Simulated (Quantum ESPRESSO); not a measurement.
# IrRu (P1) in Quantum ESPRESSO: convergence with wavefunction cutoff

Aim: find how far wavefunction cutoff must go before the results for IrRu settle, at PBEsol. This setting moves, with any that are tied to it; all else stays.

All numbers are computed with Quantum ESPRESSO 7.5; they aren't measurements. Logs are shortened: lines on timing, memory, paths and dates and some standing lists are left out, and cuts for length are marked.

**1. The cell of the first run**

The typed cell holds 2 atoms: a = 4.692 Å, b = 4.692 Å, c = 4.692 Å, α = 33.40°, β = 33.40°, γ = 33.40°.

The cell comes from a database or a generator and needn't be the stable form of this composition.

The cell isn't the ideal one: atoms moved at random, drawn with an rms of 0.02 Å.

**2. With wavefunction cutoff 34 Ry**

Contents of pw.in:

```
&CONTROL
  calculation = 'scf'
  prefix = 'pwscf'
  outdir = './tmp'
  pseudo_dir = './pseudo'
  tprnfor = .true.
  tstress = .true.
  disk_io = 'nowf'
/
&SYSTEM
  ibrav = 0
  nat = 2
  ntyp = 2
  ecutwfc = 34
  nbnd = 24
  input_dft = 'pbesol'
  occupations = 'smearing'
  smearing = 'mv'
  degauss = 0.00999582
/
&ELECTRONS
  conv_thr = 4d-10
  electron_maxstep = 120
  mixing_beta = 0.5
/
ATOMIC_SPECIES
Ir   192.2170 Ir.upf
Ru   101.0700 Ru.upf
CELL_PARAMETERS angstrom
   1.3481429083    0.7783506710    4.4257826307
  -1.3481429083    0.7783506710    4.4257826307
   0.0000000000   -1.5567013420    4.4257826307
ATOMIC_POSITIONS crystal
Ir    -0.0005610000   -0.0004500000    0.0027800000
Ru     0.4968200000    0.4943840000    0.5100790000
K_POINTS automatic
6 6 6 0 0 0
```

Potentials or basis: PseudoDojo 0.4.1 SR PBE standard.

The run is started by

```
$ OMP_NUM_THREADS=1 pw.x -in pw.in > pw.out
```

It took 54 s on 1 thread of Arm Neoverse V2, shared host; peak memory 0.06 GiB.

Results:

```yaml
Free_energy: -5865.7221 eV
Pressure: -178.3 GPa
Largest_force: 0.037 eV/Å
Band_gap_on_the_k_mesh: none (metal or under the smearing width)
```

**3. With wavefunction cutoff 42 Ry**

pw.in: that of step 2 with these lines changed.

```diff
@@ -13,3 +13,3 @@
   ntyp = 2
-  ecutwfc = 34
+  ecutwfc = 42
   nbnd = 24
```

Potentials or basis: PseudoDojo 0.4.1 SR PBE standard.

The run is started by

```
$ OMP_NUM_THREADS=1 pw.x -in pw.in > pw.out
```

Run time: 77 s. Hardware: 1 thread of Arm Neoverse V2, shared host; peak memory 0.07 GiB.

Results:

```
Free energy            : -5872.6933 eV
Pressure               : -87.2 GPa
Largest force          : 0.041 eV/Å
Band gap on the k mesh : none (metal or under the smearing width)
```

**4. With wavefunction cutoff 50 Ry**

pw.in: that of step 3 with these lines changed.

```diff
@@ -13,3 +13,3 @@
   ntyp = 2
-  ecutwfc = 42
+  ecutwfc = 50
   nbnd = 24
```

The run is started by

```
$ OMP_NUM_THREADS=1 pw.x -in pw.in > pw.out
```

Run time: 84 s. Hardware: 1 thread of Arm Neoverse V2, shared host; peak memory 0.08 GiB.

Results:

```yaml
Free_energy: -5875.2981 eV
Pressure: -39.6 GPa
Largest_force: 0.040 eV/Å
Band_gap_on_the_k_mesh: none (metal or under the smearing width)
```

**5. With wavefunction cutoff 59 Ry**

pw.in: that of step 4 with these lines changed.

```diff
@@ -13,3 +13,3 @@
   ntyp = 2
-  ecutwfc = 50
+  ecutwfc = 59
   nbnd = 24
```

The run is started by

```
$ OMP_NUM_THREADS=1 pw.x -in pw.in > pw.out
```

It took 2.2 min on 1 thread of Arm Neoverse V2, shared host; peak memory 0.1 GiB.

Results:

- Free energy: -5876.2445 eV
- Pressure: -15.1 GPa
- Largest force: 0.040 eV/Å
- Band gap on the k mesh: none (metal or under the smearing width)

**6. With wavefunction cutoff 67 Ry**

pw.in: that of step 5 with these lines changed.

```diff
@@ -13,3 +13,3 @@
   ntyp = 2
-  ecutwfc = 59
+  ecutwfc = 67
   nbnd = 24
```

Potentials or basis: PseudoDojo 0.4.1 SR PBE standard.

The run is started by

```
$ OMP_NUM_THREADS=1 pw.x -in pw.in > pw.out
```

It took 2.4 min on 1 thread of Arm Neoverse V2, shared host; peak memory 0.12 GiB.

It converged, with:

| Item | Value |
| --- | --- |
| Free energy | -5876.4600 eV |
| Pressure | -7.1 GPa |
| Largest force | 0.040 eV/Å |
| Band gap on the k mesh | none (metal or under the smearing width) |

**7. With wavefunction cutoff 76 Ry**

pw.in: that of step 6 with these lines changed.

```diff
@@ -13,3 +13,3 @@
   ntyp = 2
-  ecutwfc = 67
+  ecutwfc = 76
   nbnd = 24
```

The run is started by

```
$ OMP_NUM_THREADS=1 pw.x -in pw.in > pw.out
```

Run time: 3.1 min. Hardware: 1 thread of Arm Neoverse V2, shared host; peak memory 0.13 GiB.

Results (log left out):

```
Free energy            : -5876.5090 eV
Pressure               : -4.5 GPa
Largest force          : 0.040 eV/Å
Band gap on the k mesh : none (metal or under the smearing width)
```

**8. With wavefunction cutoff 84 Ry**

pw.in: that of step 7 with these lines changed.

```diff
@@ -13,3 +13,3 @@
   ntyp = 2
-  ecutwfc = 76
+  ecutwfc = 84
   nbnd = 24
```

The run is started by

```
$ OMP_NUM_THREADS=1 pw.x -in pw.in > pw.out
```

Wall time 4.4 min (1 thread of Arm Neoverse V2, shared host); peak memory 0.16 GiB.

Results (log left out):

```
Free energy            : -5876.5141 eV
Pressure               : -4.1 GPa
Largest force          : 0.040 eV/Å
Band gap on the k mesh : none (metal or under the smearing width)
```

**9. With wavefunction cutoff 101 Ry**

pw.in: that of step 8 with these lines changed.

```diff
@@ -13,3 +13,3 @@
   ntyp = 2
-  ecutwfc = 84
+  ecutwfc = 101
   nbnd = 24
```

Potentials or basis: PseudoDojo 0.4.1 SR PBE standard.

The run is started by

```
$ OMP_NUM_THREADS=1 pw.x -in pw.in > pw.out
```

Run time: 4.3 min. Hardware: 1 thread of Arm Neoverse V2, shared host; peak memory 0.2 GiB.

The run converged. Its results:

```yaml
Free_energy: -5876.5150 eV
Pressure: -4.0 GPa
Largest_force: 0.040 eV/Å
Band_gap_on_the_k_mesh: none (metal or under the smearing width)
```

**10. With wavefunction cutoff 126 Ry**

pw.in: that of step 9 with these lines changed.

```diff
@@ -13,3 +13,3 @@
   ntyp = 2
-  ecutwfc = 101
+  ecutwfc = 126
   nbnd = 24
```

Potentials or basis: PseudoDojo 0.4.1 SR PBE standard.

The run is started by

```
$ OMP_NUM_THREADS=1 pw.x -in pw.in > pw.out
```

pw.out:

```text
This program is part of the open-source Quantum ESPRESSO suite
     for quantum simulation of materials; please cite
         "P. Giannozzi et al., J. Phys.:Condens. Matter 21 395502 (2009);
         "P. Giannozzi et al., J. Phys.:Condens. Matter 29 465901 (2017);
         "P. Giannozzi et al., J. Chem. Phys. 152 154105 (2020);
     in publications or presentations arising from this work. More details at

     IMPORTANT: XC functional enforced from input :
     Exchange-correlation= PBESOL
                           (   1   4  10   8   0   0   0)
     Any further DFT definition will be discarded
     Please, verify this is what you really want

     G-vector sticks info
     --------------------
     sticks:   dense  smooth     PW     G-vecs:    dense   smooth      PW
     Sum        1735    1735    539                36017    36017    6117

     Using Slab Decomposition

     bravais-lattice index     =            0
     lattice parameter (alat)  =       8.8658  a.u.
     unit-cell volume          =     188.0395 (a.u.)^3
     number of atoms/cell      =            2
     number of atomic types    =            2
     number of electrons       =        33.00
     number of Kohn-Sham states=           24
     kinetic-energy cutoff     =     126.0000  Ry
     charge density cutoff     =     504.0000  Ry
     scf convergence threshold =      4.0E-10
     mixing beta               =       0.5000
     number of iterations used =            8  plain     mixing
     Exchange-correlation= PBESOL
                           (   1   4  10   8   0   0   0)

     celldm(1)=   8.865791  celldm(2)=   0.000000  celldm(3)=   0.000000
     celldm(4)=   0.000000  celldm(5)=   0.000000  celldm(6)=   0.000000

     crystal axes: (cart. coord. in units of alat)
               a(1) = (   0.287354   0.165904   0.943347 )
               a(2) = (  -0.287354   0.165904   0.943347 )
               a(3) = (   0.000000  -0.331808   0.943347 )

     reciprocal axes: (cart. coord. in units 2 pi/alat)
               b(1) = (  1.740014  1.004597  0.353352 )
               b(2) = ( -1.740014  1.004597  0.353352 )
               b(3) = (  0.000000 -2.009195  0.353352 )

     PseudoPot. # 1 for Ir read from file:
     Ir.upf
     Pseudo is Norm-conserving + core correction, Zval = 17.0
     Generated using ONCVPSP code by D. R. Hamann
     Using radial grid of 1310 points,  8 beta functions with:
                l(1) =   0
                l(2) =   0
                l(3) =   1
                l(4) =   1
                l(5) =   2
                l(6) =   2
                l(7) =   3
                l(8) =   3

     PseudoPot. # 2 for Ru read from file:
     Ru.upf
     Pseudo is Norm-conserving + core correction, Zval = 16.0
     Generated using ONCVPSP code by D. R. Hamann
     Using radial grid of 1584 points,  6 beta functions with:
                l(1) =   0
                l(2) =   0
                l(3) =   1
                l(4) =   1
                l(5) =   2
                l(6) =   2

     atomic species   valence    mass     pseudopotential
     Ir               17.00   192.21700     Ir( 1.00)
     Ru               16.00   101.07000     Ru( 1.00)

     No symmetry found

   Cartesian axes

     site n.     atom                  positions (alat units)
         1        Ir     tau(   1) = (  -0.0000319  -0.0010902   0.0016688  )
         2        Ru     tau(   2) = (   0.0007000  -0.0048036   1.4162308  )

     number of k points=   112  Marzari-Vanderbilt smearing, width (Ry)=  0.0100

     Number of k-points >= 100: set verbosity='high' to print them.

     Dense  grid:    36017 G-vectors     FFT dimensions: (  64,  64,  64)

     Initial potential from superposition of free atoms

     starting charge      32.9991, renormalised to      33.0000
     Starting wfcs are   20 randomized atomic wfcs +    4 random wfcs

     Self-consistent Calculation

     iteration #  1     ecut=   126.00 Ry     beta= 0.50
     Davidson diagonalization with overlap
     ethr =  1.00E-02,  avg # of iterations =  3.7

     total energy              =    -431.60308426 Ry
     estimated scf accuracy    <       0.61971354 Ry

     iteration #  2     ecut=   126.00 Ry     beta= 0.50
     Davidson diagonalization with overlap
     ethr =  1.88E-03,  avg # of iterations =  2.4
[... 57 lines left out ...]
     total energy              =    -431.91594785 Ry
     estimated scf accuracy    <          1.3E-09 Ry

     iteration # 11     ecut=   126.00 Ry     beta= 0.50
     Davidson diagonalization with overlap
     ethr =  3.95E-12,  avg # of iterations =  1.1

     End of self-consistent calculation

     Number of k-points >= 100: set verbosity='high' to print the bands.

     the Fermi energy is    24.4602 ev

!    total energy              =    -431.91594785 Ry
     estimated scf accuracy    <          5.4E-11 Ry
     smearing contrib. (-TS)   =      -0.00031805 Ry
     internal energy E=F+TS    =    -431.91562980 Ry

     The total energy is F=E-TS. E is the sum of the following terms:
     one-electron contribution =     -66.18527080 Ry
     hartree contribution      =      57.50760025 Ry
     xc contribution           =     -77.26265915 Ry
     ewald contribution        =    -345.97530010 Ry

     convergence has been achieved in  11 iterations

     Forces acting on atoms (cartesian axes, Ry/au):

     atom    1 type  1   force =     0.00028920   -0.00146321   -0.00043313
     atom    2 type  2   force =    -0.00028920    0.00146321    0.00043313

     Total force =     0.002196     Total SCF correction =     0.000034

     Computing stress (Cartesian axis) and pressure

          total   stress  (Ry/bohr**3)                   (kbar)     P=      -40.31
  -0.00012848  -0.00000048   0.00000027          -18.90       -0.07        0.04
  -0.00000048  -0.00012581   0.00000189           -0.07      -18.51        0.28
   0.00000027   0.00000189  -0.00056773            0.04        0.28      -83.52

=------------------------------------------------------------------------------=
   JOB DONE.
=------------------------------------------------------------------------------=
```

It took 4.5 min on 1 thread of Arm Neoverse V2, shared host; peak memory 0.27 GiB.

What came out:

```
Free energy            : -5876.5158 eV
Pressure               : -4.0 GPa
Largest force          : 0.040 eV/Å
Band gap on the k mesh : none (metal or under the smearing width)
```

**11. Summary**

```csv
wavefunction cutoff,"energy less the tightest run, at zero smearing (meV/atom)",pressure (GPa),largest force (eV/Å),SCF cycles,CPU time (s),peak memory (GiB)
34 Ry,5396.87,-178.26,0.037,10,54,0.06
42 Ry,1911.29,-87.19,0.041,11,77,0.07
50 Ry,608.87,-39.63,0.040,11,84,0.08
59 Ry,135.68,-15.11,0.040,11,130,0.1
67 Ry,27.94,-7.11,0.040,11,140,0.12
76 Ry,3.44,-4.49,0.040,11,190,0.13
84 Ry,0.88,-4.06,0.040,11,260,0.16
101 Ry,0.42,-4.04,0.040,11,260,0.2
126 Ry,0.00,-4.03,0.040,11,270,0.27
```

Against the tightest run, the energy stays within 1 meV/atom from 84 Ry on; the pressure stays within 0.1 GPa from 84 Ry on; the largest force stays within 0.005 eV/Å from 34 Ry on. The tightest run that finished is the yardstick and may itself not be fully converged.

Caveats: all runs use coarse meshes; the potentials were made for another functional, which shifts forces and pressure.
